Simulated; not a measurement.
# Ti: symmetry broken, then relaxed, part 2 of 3

This session takes Ti and sets out to disturb the structure and relax it again and break the symmetry and see whether a relaxation comes back.

DFT r2SCAN, scalar-relativistic, plane waves, PAW.

## Step 8: Relaxing from there

Input file input.yaml:

```yaml
crystal:
  lattice:
    - [2.9357969437, 0.0, 0.0]
    - [-1.4678984718, 2.5424747336, 0.0]
    - [0.0, 0.0, 4.6361929033]
  atoms:
    - { symbol: Ti, position: [0.4774907004, 0.6869502717, 0.2080213848] }
    - { symbol: Ti, position: [0.5225092996, 0.3130497283, 0.7919786152] }
basis:
  ecutwfc: 500
kpoints:
  mp_grid: { grid: [12, 12, 8] }
hamiltonian:
  xc: r2scan
scf:
  occupations: { method: gaussian, width: 0.15 }
output:
  forces: true
  stress: true
  eigenvalues: true
  write_density: true
  write_potential: true
  elf: true
  volumetric_format: npy
relax:
  adjacent_minimum: "off"
  f_tol: 0.01
  max_steps: 80
  cell: { stress_tol: 0.1 }
```

On the command line:

```
> dft run input.yaml --threads 1 --pin off --max-ram 2560MiB --backend cpu --events-out ev --progress --plain --runs-dir out
```

Output:

```text
Warning: RAYON_NUM_THREADS=1 ignored (pool sized by the plan → 1); use --threads N
Engine: dft, aarch64-unknown-linux-gnu
Pseudopotentials: kind: paw
Pseudopotential: Ti, paw, valence charge 12, recommended cutoff 500 eV (meta_gga), Ti.paw
Functional definition: r2SCAN
  parameter k0 = 0.174
  parameter k1 = 0.065
  parameter a1 = 4.9479
  exchange = r2scan_x(k0 = k0, k1 = k1, a1 = a1)
  correlation = r2scan_c
Crystal: 2 atoms, lattice volume = 34.605 Å³
Basis set: ecut = 500 eV, 881 PW (Γ), exchange–correlation on 96×96×144 points (64 copies of the dense FFT grid, shifted against one another)
Bands: 16, of which v1, the nominal top of the filled ones, is band 12 counted from 1 (11 counted from 0)
Symmetry: 2 space group operations
Space group: P-1 (ITA 2), of the structure as read, at distance tolerance 3.3e-5 Å
k-points: 580 of 1152
Non-local potential: Ti, projectors of the file, l = 0: 3, l = 1: 2, l = 2: 3, l = 3: 1
PAW form: soft (Blöchl's): semilocal exchange-correlation on the pseudo side does not see the compensation charge
PAW frozen core: Ti, regenerated for the run's functional (the file was generated under x = pbe(κ = 0.804, μ = 0.2195149727645171), c = pbe(β = 0.06672455060314922))
PAW one-centre angular grid: Ti, 590 points (default); XC on 160 Gauss nodes
Initial density: superposition of atomic densities (neutral atoms: chi_scale 0, normalization atom), corrected by the library's trained network
Initial wavefunctions: pseudopotential atomic-orbital guess
Functional: x = r2scan, c = r2scan; τ floored in thin density (d = 2e-4 eV/Å³)
SCF iter   1: F=—  HF=-5008.042615 eV  |F-HF|=—  |Δ(HF+E_count)|=         —  Δρ=1.74e-2  dr2=8.94e-2  dr2_τ=2.56e-2  ethr=1.77e-3  ⟨swp⟩=3.3  Hψ=39404  notcnv=0
preconditioner: auto → none  [metal: Δε(μ)=0.001 eV  Ē_g=3.365 eV  σ=0.150 eV  W_gap=0.00  n_scr=8 (ndim 8)  ℏωp=17.9 eV  f_vac=0.000  D(μ)=2.40/eV (n_scr^D=22)  sad-step TF]
SCF iter   2: F=—  HF=-5008.098669 eV  |F-HF|=—  |Δ(HF+E_count)|=   5.61e-2  Δρ=6.29e-3  dr2=1.08e-2  dr2_τ=9.72e-4  ethr=3.72e-4  ⟨swp⟩=2.8  Hψ=22723  notcnv=0  defer=1
SCF iter   3: F=—  HF=-5008.099996 eV  |F-HF|=—  |Δ(HF+E_count)|=   1.33e-3  Δρ=1.80e-3  dr2=5.47e-4  dr2_τ=1.23e-4  ethr=4.52e-5  ⟨swp⟩=2.4  Hψ=13646  notcnv=0  defer=1
SCF iter   4: F=—  HF=-5008.100744 eV  |F-HF|=—  |Δ(HF+E_count)|=   7.47e-4  Δρ=8.47e-4  dr2=5.19e-4  dr2_τ=1.07e-5  ethr=2.28e-6  ⟨swp⟩=2.1  Hψ=14615  notcnv=0  defer=1
SCF iter   5: F=—  HF=-5008.100684 eV  |F-HF|=—  |Δ(HF+E_count)|=   5.92e-5  Δρ=2.97e-4  dr2=1.49e-5  dr2_τ=1.54e-6  ethr=2.16e-6  ⟨swp⟩=2.1  Hψ=12151  notcnv=0  defer=1
SCF iter   6: F=—  HF=-5008.100698 eV  |F-HF|=—  |Δ(HF+E_count)|=   1.39e-5  Δρ=5.03e-5  dr2=2.95e-7  dr2_τ=4.57e-8  ethr=6.19e-8  ⟨swp⟩=2.7  Hψ=16936  notcnv=0  defer=1
SCF iter   7: F=-5008.100698 eV  HF=-5008.100698 eV  |F-HF|=1.67e-8  |Δ(HF+E_count)|=   1.45e-7  Δρ=1.23e-5  dr2=2.21e-8  dr2_τ=2.07e-9  ethr=4.17e-10  ⟨swp⟩=8.1  Hψ=58085  notcnv=0
SCF 1 converged in 7 iterations: F = -5008.100698 eV  dr2 = 2.21e-8
relax step   1: F+E_penalty+E_count = -5008.10069841 eV  Δ(F+E_penalty+E_count) = +0.000e0 eV  max|allowed force component| = 2.199e0 eV/Å  Δτ_max = 0.0000 Å  P = +2.186 GPa  Ω = 34.605 Å³  (7 SCF iters, dr2 threshold 1.00e-7 eV, accepted)
Crystal: 2 atoms, lattice volume = 32.192 Å³
Basis set: ecut = 500 eV, 815 PW (Γ), exchange–correlation on 96×96×144 points (64 copies of the dense FFT grid, shifted against one another)
Initial density: handed on by an earlier stage of this run
Initial wavefunctions: those handed on with the density
iter 1 solved again at ethr=2.00e-3 eV; its pass at ethr=3.10e-3 eV (dr2=4.79e-1 eV) is discarded
SCF iter   1: F=—  HF=-5008.117533 eV  |F-HF|=—  |Δ(HF+E_count)|=         —  Δρ=2.64e-2  dr2=4.81e-1  dr2_τ=1.74e0  ethr=2.00e-3  ⟨swp⟩=1.0  Hψ=65868  notcnv=0
preconditioner: auto → none  [metal: Δε(μ)=0.001 eV  Ē_g=3.438 eV  σ=0.150 eV  W_gap=0.00  n_scr=8 (ndim 8)  ℏωp=18.5 eV  f_vac=0.000  D(μ)=2.26/eV (n_scr^D=22)]
SCF iter   2: F=—  HF=-5008.400986 eV  |F-HF|=—  |Δ(HF+E_count)|=   2.83e-1  Δρ=1.31e-2  dr2=1.74e-1  dr2_τ=7.32e-3  ethr=2.00e-3  ⟨swp⟩=2.4  Hψ=16571  notcnv=0
SCF iter   3: F=—  HF=-5008.358681 eV  |F-HF|=—  |Δ(HF+E_count)|=   4.23e-2  Δρ=4.61e-3  dr2=2.58e-3  dr2_τ=2.91e-4  ethr=7.25e-4  ⟨swp⟩=2.1  Hψ=16553  notcnv=0
SCF iter   4: F=—  HF=-5008.360555 eV  |F-HF|=—  |Δ(HF+E_count)|=   1.87e-3  Δρ=1.51e-3  dr2=2.28e-4  dr2_τ=6.27e-5  ethr=1.08e-5  ⟨swp⟩=2.8  Hψ=16812  notcnv=0
SCF iter   5: F=—  HF=-5008.360917 eV  |F-HF|=—  |Δ(HF+E_count)|=   3.62e-4  Δρ=4.86e-4  dr2=3.76e-5  dr2_τ=5.75e-6  ethr=9.48e-7  ⟨swp⟩=2.0  Hψ=15135  notcnv=0
SCF iter   6: F=—  HF=-5008.360935 eV  |F-HF|=—  |Δ(HF+E_count)|=   1.79e-5  Δρ=1.44e-4  dr2=2.98e-6  dr2_τ=3.56e-7  ethr=1.57e-7  ⟨swp⟩=2.0  Hψ=15143  notcnv=0
SCF iter   7: F=—  HF=-5008.360937 eV  |F-HF|=—  |Δ(HF+E_count)|=   2.27e-6  Δρ=4.10e-5  dr2=2.46e-7  dr2_τ=1.29e-8  ethr=1.24e-8  ⟨swp⟩=2.8  Hψ=17154  notcnv=0
SCF iter   8: F=-5008.360937 eV  HF=-5008.360937 eV  |F-HF|=3.46e-9  |Δ(HF+E_count)|=   1.35e-7  Δρ=6.18e-6  dr2=3.80e-9  dr2_τ=4.80e-10  ethr=8.33e-10  ⟨swp⟩=8.0  Hψ=59909  notcnv=0
SCF 2 converged in 8 iterations: F = -5008.360937 eV  dr2 = 3.80e-9
relax step   2: F+E_penalty+E_count = -5008.36093692 eV  Δ(F+E_penalty+E_count) = -2.602e-1 eV  max|allowed force component| = 7.242e-1 eV/Å  Δτ_max = 0.1239 Å  P = +6.462 GPa  Ω = 32.192 Å³  energy of the carried Pulay correction = +1.501e-3 eV  (8 SCF iters, dr2 threshold 2.00e-7 eV, accepted)
Crystal: 2 atoms, lattice volume = 34.325 Å³
Basis set: ecut = 500 eV, 885 PW (Γ), exchange–correlation on 96×96×144 points (64 copies of the dense FFT grid, shifted against one another)
iter 1 solved again at ethr=1.10e-3 eV; its pass at ethr=3.10e-3 eV (dr2=2.64e-1 eV) is discarded
SCF iter   1: F=—  HF=-5007.750556 eV  |F-HF|=—  |Δ(HF+E_count)|=         —  Δρ=2.10e-2  dr2=2.64e-1  dr2_τ=4.57e0  ethr=1.10e-3  ⟨swp⟩=1.0  Hψ=68711  notcnv=0
preconditioner: auto → none  [metal: Δε(μ)=0.001 eV  Ē_g=3.121 eV  σ=0.150 eV  W_gap=0.00  n_scr=8 (ndim 8)  ℏωp=17.9 eV  f_vac=0.000  D(μ)=2.41/eV (n_scr^D=22)]
SCF iter   2: F=—  HF=-5008.630364 eV  |F-HF|=—  |Δ(HF+E_count)|=   8.80e-1  Δρ=1.19e-2  dr2=1.18e-1  dr2_τ=3.69e-3  ethr=1.10e-3  ⟨swp⟩=2.1  Hψ=17519  notcnv=0
SCF iter   3: F=—  HF=-5008.605595 eV  |F-HF|=—  |Δ(HF+E_count)|=   2.48e-2  Δρ=6.10e-3  dr2=6.95e-3  dr2_τ=4.26e-4  ethr=4.93e-4  ⟨swp⟩=2.0  Hψ=14741  notcnv=0
SCF iter   4: F=—  HF=-5008.610772 eV  |F-HF|=—  |Δ(HF+E_count)|=   5.18e-3  Δρ=1.62e-3  dr2=5.23e-4  dr2_τ=1.36e-4  ethr=2.90e-5  ⟨swp⟩=2.1  Hψ=15624  notcnv=0
SCF iter   5: F=—  HF=-5008.610835 eV  |F-HF|=—  |Δ(HF+E_count)|=   6.33e-5  Δρ=7.55e-4  dr2=1.49e-4  dr2_τ=1.38e-5  ethr=2.18e-6  ⟨swp⟩=2.2  Hψ=15691  notcnv=0
SCF iter   6: F=—  HF=-5008.610836 eV  |F-HF|=—  |Δ(HF+E_count)|=   1.27e-6  Δρ=1.98e-4  dr2=5.19e-6  dr2_τ=9.73e-7  ethr=6.21e-7  ⟨swp⟩=2.3  Hψ=15610  notcnv=0
SCF iter   7: F=—  HF=-5008.610840 eV  |F-HF|=—  |Δ(HF+E_count)|=   3.24e-6  Δρ=5.24e-5  dr2=4.03e-7  dr2_τ=3.95e-8  ethr=2.16e-8  ⟨swp⟩=3.0  Hψ=17110  notcnv=0
SCF iter   8: F=-5008.610840 eV  HF=-5008.610840 eV  |F-HF|=8.34e-9  |Δ(HF+E_count)|=   2.85e-7  Δρ=9.87e-6  dr2=1.14e-8  dr2_τ=9.57e-10  ethr=8.33e-10  ⟨swp⟩=8.2  Hψ=61754  notcnv=0
SCF 3 converged in 8 iterations: F = -5008.610840 eV  dr2 = 1.14e-8
relax step   3: F+E_penalty+E_count = -5008.61083996 eV  Δ(F+E_penalty+E_count) = -2.499e-1 eV  max|allowed force component| = 4.777e-1 eV/Å  Δτ_max = 0.2000 Å  P = -0.731 GPa  Ω = 34.325 Å³  energy of the carried Pulay correction = +1.687e-4 eV  (8 SCF iters, dr2 threshold 2.00e-7 eV, accepted)
[... 13 lines left out ...]
relax step   4: F+E_penalty+E_count = -5008.69604983 eV  Δ(F+E_penalty+E_count) = -8.521e-2 eV  max|allowed force component| = 1.736e-1 eV/Å  Δτ_max = 0.2000 Å  P = +2.808 GPa  Ω = 33.833 Å³  energy of the carried Pulay correction = +4.680e-4 eV  (8 SCF iters, dr2 threshold 2.00e-7 eV, accepted)
[... 12 lines left out ...]
relax step   5: F+E_penalty+E_count = -5008.74834907 eV  Δ(F+E_penalty+E_count) = -5.230e-2 eV  max|allowed force component| = 9.307e-3 eV/Å  Δτ_max = 0.0594 Å  P = +0.400 GPa  Ω = 34.501 Å³  energy of the carried Pulay correction = +6.280e-5 eV  (7 SCF iters, dr2 threshold 2.00e-7 eV, accepted)
[... 10 lines left out ...]
relax step   6: F+E_penalty+E_count = -5008.74906473 eV  Δ(F+E_penalty+E_count) = -7.157e-4 eV  max|allowed force component| = 6.739e-4 eV/Å  Δτ_max = 0.0089 Å  P = +0.055 GPa  Ω = 34.602 Å³  energy of the carried Pulay correction = +2.107e-6 eV  (6 SCF iters, dr2 threshold 2.00e-7 eV, accepted)
[... 9 lines left out ...]
relax step   7: F+E_penalty+E_count = -5008.74908373 eV  Δ(F+E_penalty+E_count) = -1.900e-5 eV  max|allowed force component| = 2.898e-4 eV/Å  Δτ_max = 0.0019 Å  P = +0.000 GPa  Ω = 34.618 Å³  energy of the carried Pulay correction = -7.610e-6 eV  (5 SCF iters, dr2 threshold 7.50e-8 eV, accepted)
Initial wavefunctions: pseudopotential atomic-orbital guess (no wavefunctions were taken with the density)
iter 1 solved again at ethr=4.22e-10 eV; its pass at ethr=3.10e-3 eV (dr2=1.01e-7 eV) is discarded
SCF iter   1: F=—  HF=-5008.749091 eV  |F-HF|=—  |Δ(HF+E_count)|=         —  Δρ=4.13e-5  dr2=1.47e-8  dr2_τ=2.20e-9  ethr=4.22e-10  ⟨swp⟩=3.0  Hψ=65597  notcnv=0
SCF iter   2: F=—  HF=-5008.749092 eV  |F-HF|=—  |Δ(HF+E_count)|=   1.22e-6  Δρ=2.07e-5  dr2=4.04e-9  dr2_τ=4.81e-8  ethr=6.11e-11  ⟨swp⟩=2.0  Hψ=11663  notcnv=0
SCF iter   3: F=—  HF=-5008.749093 eV  |F-HF|=—  |Δ(HF+E_count)|=   4.20e-7  Δρ=5.37e-6  dr2=2.85e-9  dr2_τ=3.03e-9  ethr=1.68e-11  ⟨swp⟩=2.0  Hψ=15156  notcnv=0
SCF iter   4: F=-5008.749093 eV  HF=-5008.749093 eV  |F-HF|=1.41e-10  |Δ(HF+E_count)|=   2.77e-8  Δρ=6.65e-7  dr2=6.37e-11  dr2_τ=1.16e-11  ethr=1.00e-12  ⟨swp⟩=3.9  Hψ=43457  notcnv=0
SCF 8 converged in 4 iterations: F = -5008.749093 eV  dr2 = 6.37e-11
relax step   8: F+E_penalty+E_count = -5008.74909282 eV  Δ(F+E_penalty+E_count) = -9.087e-6 eV  max|allowed force component| = 3.364e-4 eV/Å  Δτ_max = 0.0000 Å  P = -0.004 GPa  Ω = 34.618 Å³  stress off target by 2.50e-2 GPa  SCF on the basis re-selected at this cell (its energy is not comparable with the rows above)  (4 SCF iters)
basis re-selected at this cell: Δ(F+E_penalty+E_count) = -9.087e-6 eV, ΔP = -0.005 GPa vs the last step (what re-selecting the basis moved, of the pressure what is left beyond the Pulay correction that the steps carried, after the strain that the cell walked since its last selection, with what the two solves' SCF thresholds leave and, on support functions, any second-order correction that the steps lacked; it is no measure of the basis error at this ecutwfc). This SCF's stress stands 2.50e-2 GPa from its target on what of the cell is left free (relax.cell.stress_tol is 1.00e-1 GPa) and its largest allowed force component is 3.36e-4 eV/Å (relax.f_tol is 1.00e-2 eV/Å): within both
SCF converged after 4 iterations
Free energy (F): -5008.749093 eV
Harris-Foulkes:  -5008.749093 eV  (|F-HF|=1.41e-10)
Internal energy: -5008.728997 eV  (E = F + TS)
E sigma→0 (E₀):  -5008.739045 eV
Entropy (-TS):   -0.020096 eV (-10.048 meV/atom)
Fermi energy:    13.477374 eV
--- Per-component energies (eV) ---
  E_band       = -340.116859
  E_kinetic    = 544.849094
  E_local      = -1615.228093  (includes V_loc(G=0)·N_el)
  E_nonlocal   = 14.485876
  E_hartree    = 661.511380
  E_xc         = -185.713223
  E_vxc        = -265.434750  (∫ρ·V_xc dr)
  E_paw        = -2113.351112  (= ΣΔE_a)
  E_vpaw       = -360.058826  (= ΣTr[D̂ρ^β])
  E_aug_tail   = 0.000171  (compensation charges beyond the density's cutoff)
  E_vtau       = 18.246898  (kinetic-family band-sum trace: ∫τ·v_τ [+ j·A + Jᵃ·Aᵃ] dr)
  E_ewald      = -2314.776176
  E_core_change = -0.506914  (= ΣΔE_core)
  E_smearing   = -0.020096  (= −TS)
  E_closure    = -0.000000  (closes the sum)
  Σ components = -5008.749093   (vs F -5008.749093, Δ=0.00e0)
--- Forces (eV/Å), atoms counted from 1 ---
  atom   1  Ti    -0.00033645     0.00013682     0.00004772
  atom   2  Ti     0.00033645    -0.00013682    -0.00004772
  max |Σ_I F_I| component: 0.00e0 eV/Å
--- Stress (GPa, compression-positive) ---
        0.002243       0.002885       0.002536
        0.002885       0.009514       0.001718
        0.002536       0.001718      -0.024743
  P = ⅓ Tr σ = -0.0043 GPa (-0.043 kbar)
--- Band table (eV; the first three rows and the last of 580) ---
  k-point 0: bands = ["-45.7840", "-45.6378", "-21.3363", "-20.6672", "-20.6669", "-20.5896", "-20.5624", "-20.5623", "6.8170", "10.5988", "14.0685", "14.3281", "14.3309", "14.4559", "14.8654", "14.8665"]
  k-point 1: bands = ["-45.7785", "-45.6434", "-21.3090", "-20.6633", "-20.6630", "-20.6193", "-20.5664", "-20.5663", "6.9562", "10.5186", "13.8606", "14.2676", "14.2702", "14.3748", "14.7898", "14.7909"]
  k-point 2: bands = ["-45.7628", "-45.6594", "-21.2308", "-20.7032", "-20.6520", "-20.6517", "-20.5778", "-20.5777", "7.3615", "10.2059", "13.5045", "14.1509", "14.1805", "14.1827", "14.6071", "14.6082"]
  k-point 579: bands = ["-45.6357", "-45.6357", "-21.2312", "-21.2312", "-20.7565", "-20.7564", "-20.7263", "-20.7263", "10.7812", "10.7812", "12.5977", "12.5979", "14.7246", "14.7250", "15.3736", "15.3738"]
--- Relaxed structure (7 steps of the walk, 7 accepted, 1 SCFs on fresh bases) ---
  F+E_penalty+E_count = -5008.74909282 eV   max|allowed force component| = 3.364e-4 eV/Å   (the final SCF, on the basis selected at the relaxed cell)
  cell:  # Å, volume = 34.6181 Å³
    - [2.9357179008393235, -0.00019536947976782245, -7.73880446192502e-5]
    - [-1.4680281453022663, 2.5422233541154937, -6.755757869670922e-6]
    - [-0.0001222107353282587, -8.287749944296503e-5, 4.638656513942247]
  atoms:
    - { symbol: Ti, position: [0.33338015432838936, 0.6666100779570813, 0.24999790980784795] }
    - { symbol: Ti, position: [0.6666198456716107, 0.3333899220429188, 0.7500020901921522] }
```

It took 5.5 min on 1 thread of Arm Neoverse V1, shared host; peak memory 0.72 GiB.

Step by step:

```csv
step,energy from step 1 (eV/cell),largest force component (eV/Å),pressure (GPa),volume (Å³)
1,0.0000,2.1994,2.19,34.61
2,-0.2602,0.7242,6.46,32.19
3,-0.5101,0.4777,-0.73,34.33
4,-0.5954,0.1736,2.81,33.83
5,-0.6477,0.0093,0.40,34.50
6,-0.6484,0.0007,0.06,34.60
7,-0.6484,0.0003,0.00,34.62
8,-0.6484,0.0003,0.00,34.62
```

Step 1 is the start. Step 8 repeats the geometry before it on a plane-wave basis chosen anew for that cell, so its energy need not be comparable with the rows above.

|  | before | after | change |
| --- | --- | --- | --- |
| a (Å) | 2.936 | 2.936 | 0.0 % |
| b (Å) | 2.936 | 2.936 | 0.0 % |
| c (Å) | 4.636 | 4.639 | +0.1 % |
| volume (Å³/atom) | 17.30 | 17.31 | 0.0 % |
| shortest distance (Å) | 2.256 | 2.872 | +27.3 % |
| space group (0.01 Å) | P-1 | P6_3/mmc | changed |

Density in a lattice plane of the grid's cell (edges 2.94 and 4.64 Å, at 0.333 of the third edge), which holds Ti.

Values in e/Å³, 12 rows by 8 columns:
```
0.20 0.19 0.19 0.23 0.54 1.20 1.01 0.37
0.29 0.19 0.20 0.52 3.18 6.97 6.07 1.79
0.39 0.20 0.22 0.91 5.61 9.88 9.12 3.45
0.29 0.19 0.20 0.52 3.18 6.97 6.07 1.79
0.20 0.19 0.19 0.23 0.54 1.20 1.01 0.37
0.18 0.18 0.18 0.19 0.21 0.26 0.25 0.20
0.20 0.22 0.21 0.20 0.21 0.22 0.21 0.20
0.29 0.43 0.39 0.26 0.23 0.23 0.23 0.23
0.39 0.72 0.61 0.33 0.24 0.24 0.24 0.25
0.29 0.43 0.39 0.26 0.23 0.23 0.23 0.23
0.20 0.22 0.21 0.20 0.21 0.22 0.21 0.20
0.18 0.18 0.18 0.19 0.21 0.26 0.25 0.20
```
Columns run along the first of these edges and rows up along the second, over one cell in 8 and 12 even steps from the bottom left corner. Atoms in the plane (fractional): Ti at (0.67, 0.75).

ELF in the same plane.

Ten even steps from ' ' (0.03) to '@' (0.74):
```
--++****++--::....::----::......
..--++**==::....--**####**==::..
..::====--..::==############++::
....----::..--**##++--::==####==
....::--....==####--    ::**%%++
....----::..--**##++--::==####==
..::====--..::==############++::
..--++**==::....--**####**==::..
--++****++--::....::----::......
====++++++==----::::::::::::::--
--::::::::----==++********++====
............::==**%%%%@@%%##++::
..............--**%%@@@@@@##==..
..::----::....::++%%@@@@%%**--..
..::====--::..::++%%@@@@%%**--..
..::----::....::++%%@@@@%%**--..
..............--**%%@@@@@@##==..
............::==**%%%%@@%%##++::
--::::::::----==++********++====
====++++++==----::::::::::::::--
```
Columns run along the first of these edges and rows up along the second, over one cell in 16 and 20 even steps from the bottom left corner. Atoms in the plane (fractional): Ti at (0.67, 0.75).

Both are smooth fields of the valence electrons: close to the nuclei they are not physical.

Maxima of ELF outside the ion cores: 0.79 between the atoms, 2.1 Å from Ti.

## Step 9: Changing settings: lower_state_search off

Input file input.yaml:

```yaml
crystal:
  lattice:
    - [2.9357179008, -0.0001953695, -7.7388e-05]
    - [-1.4680281453, 2.5422233541, -6.7558e-06]
    - [-0.0001222107, -8.28775e-05, 4.6386565139]
  atoms:
    - { symbol: Ti, position: [0.3333801543, 0.666610078, 0.2499979098] }
    - { symbol: Ti, position: [0.6666198457, 0.333389922, 0.7500020902] }
basis:
  ecutwfc: 500
kpoints:
  mp_grid: { grid: [12, 12, 8] }
hamiltonian:
  xc: r2scan
scf:
  occupations: { method: gaussian, width: 0.15 }
  lower_state_search: "off"
output:
  forces: true
  eigenvalues: true
  stress: true
```

On the command line:

```
> dft run input.yaml --threads 1 --pin off --max-ram 2560MiB --backend cpu --events-out ev --progress --plain --runs-dir out
```

Output (excerpt; [...] marks lines left out):

```text
Warning: 2 symmetry operations that the atoms keep within the bar at which the run's group was sought (crystal.symmetry.tolerance 1.0e-5, or twice it) were not taken beside the 2 unitary ones that the detection took (of a slab, those that keep its plane). If the more symmetric cell is [...]
Warning: RAYON_NUM_THREADS=1 ignored (pool sized by the plan → 1); use --threads N
[...]
[... 3 set-up lines as earlier in the session ...]
[...]
Crystal: 2 atoms, lattice volume = 34.618 Å³
[...]
Fermi energy:    13.477399 eV
[...]
--- Forces (eV/Å), atoms counted from 1 ---
  atom   1  Ti    -0.00033921     0.00013926     0.00023043
  atom   2  Ti     0.00033921    -0.00013926    -0.00023043
[...]
--- Stress (GPa, compression-positive) ---
        0.002037       0.002891       0.002536
        0.002891       0.009324       0.001719
        0.002536       0.001719      -0.024915
  P = ⅓ Tr σ = -0.0045 GPa (-0.045 kbar)
--- Band table (eV; the first three rows and the last of 580) ---
  k-point 0: bands = ["-45.7839", "-45.6377", "-21.3362", "-20.6672", "-20.6669", "-20.5895", "-20.5623", "-20.5623", "6.8170", "10.5988", "14.0685", "14.3282", "14.3309", "14.4560", "14.8654", "14.8665"]
[...]
```

It took 34 s on 1 thread of Arm Neoverse V1, shared host; peak memory 0.66 GiB.

| run | ending | energy change | pressure (GPa) | gap (eV) | force (eV/Å) | cycles | time |
| --- | --- | --- | --- | --- | --- | --- | --- |
| step 8 | converged | 0 | 0.0 | 0.00 | 0.00 | - | 5.5 min |
| variant | converged | 0.0 meV/atom | 0.0 | 0.00 | 0.00 | 6 | 34 s |

The changed input (search for lower states) leaves the energy the same to the digits printed.

(Part 2 of 3 ends here.)
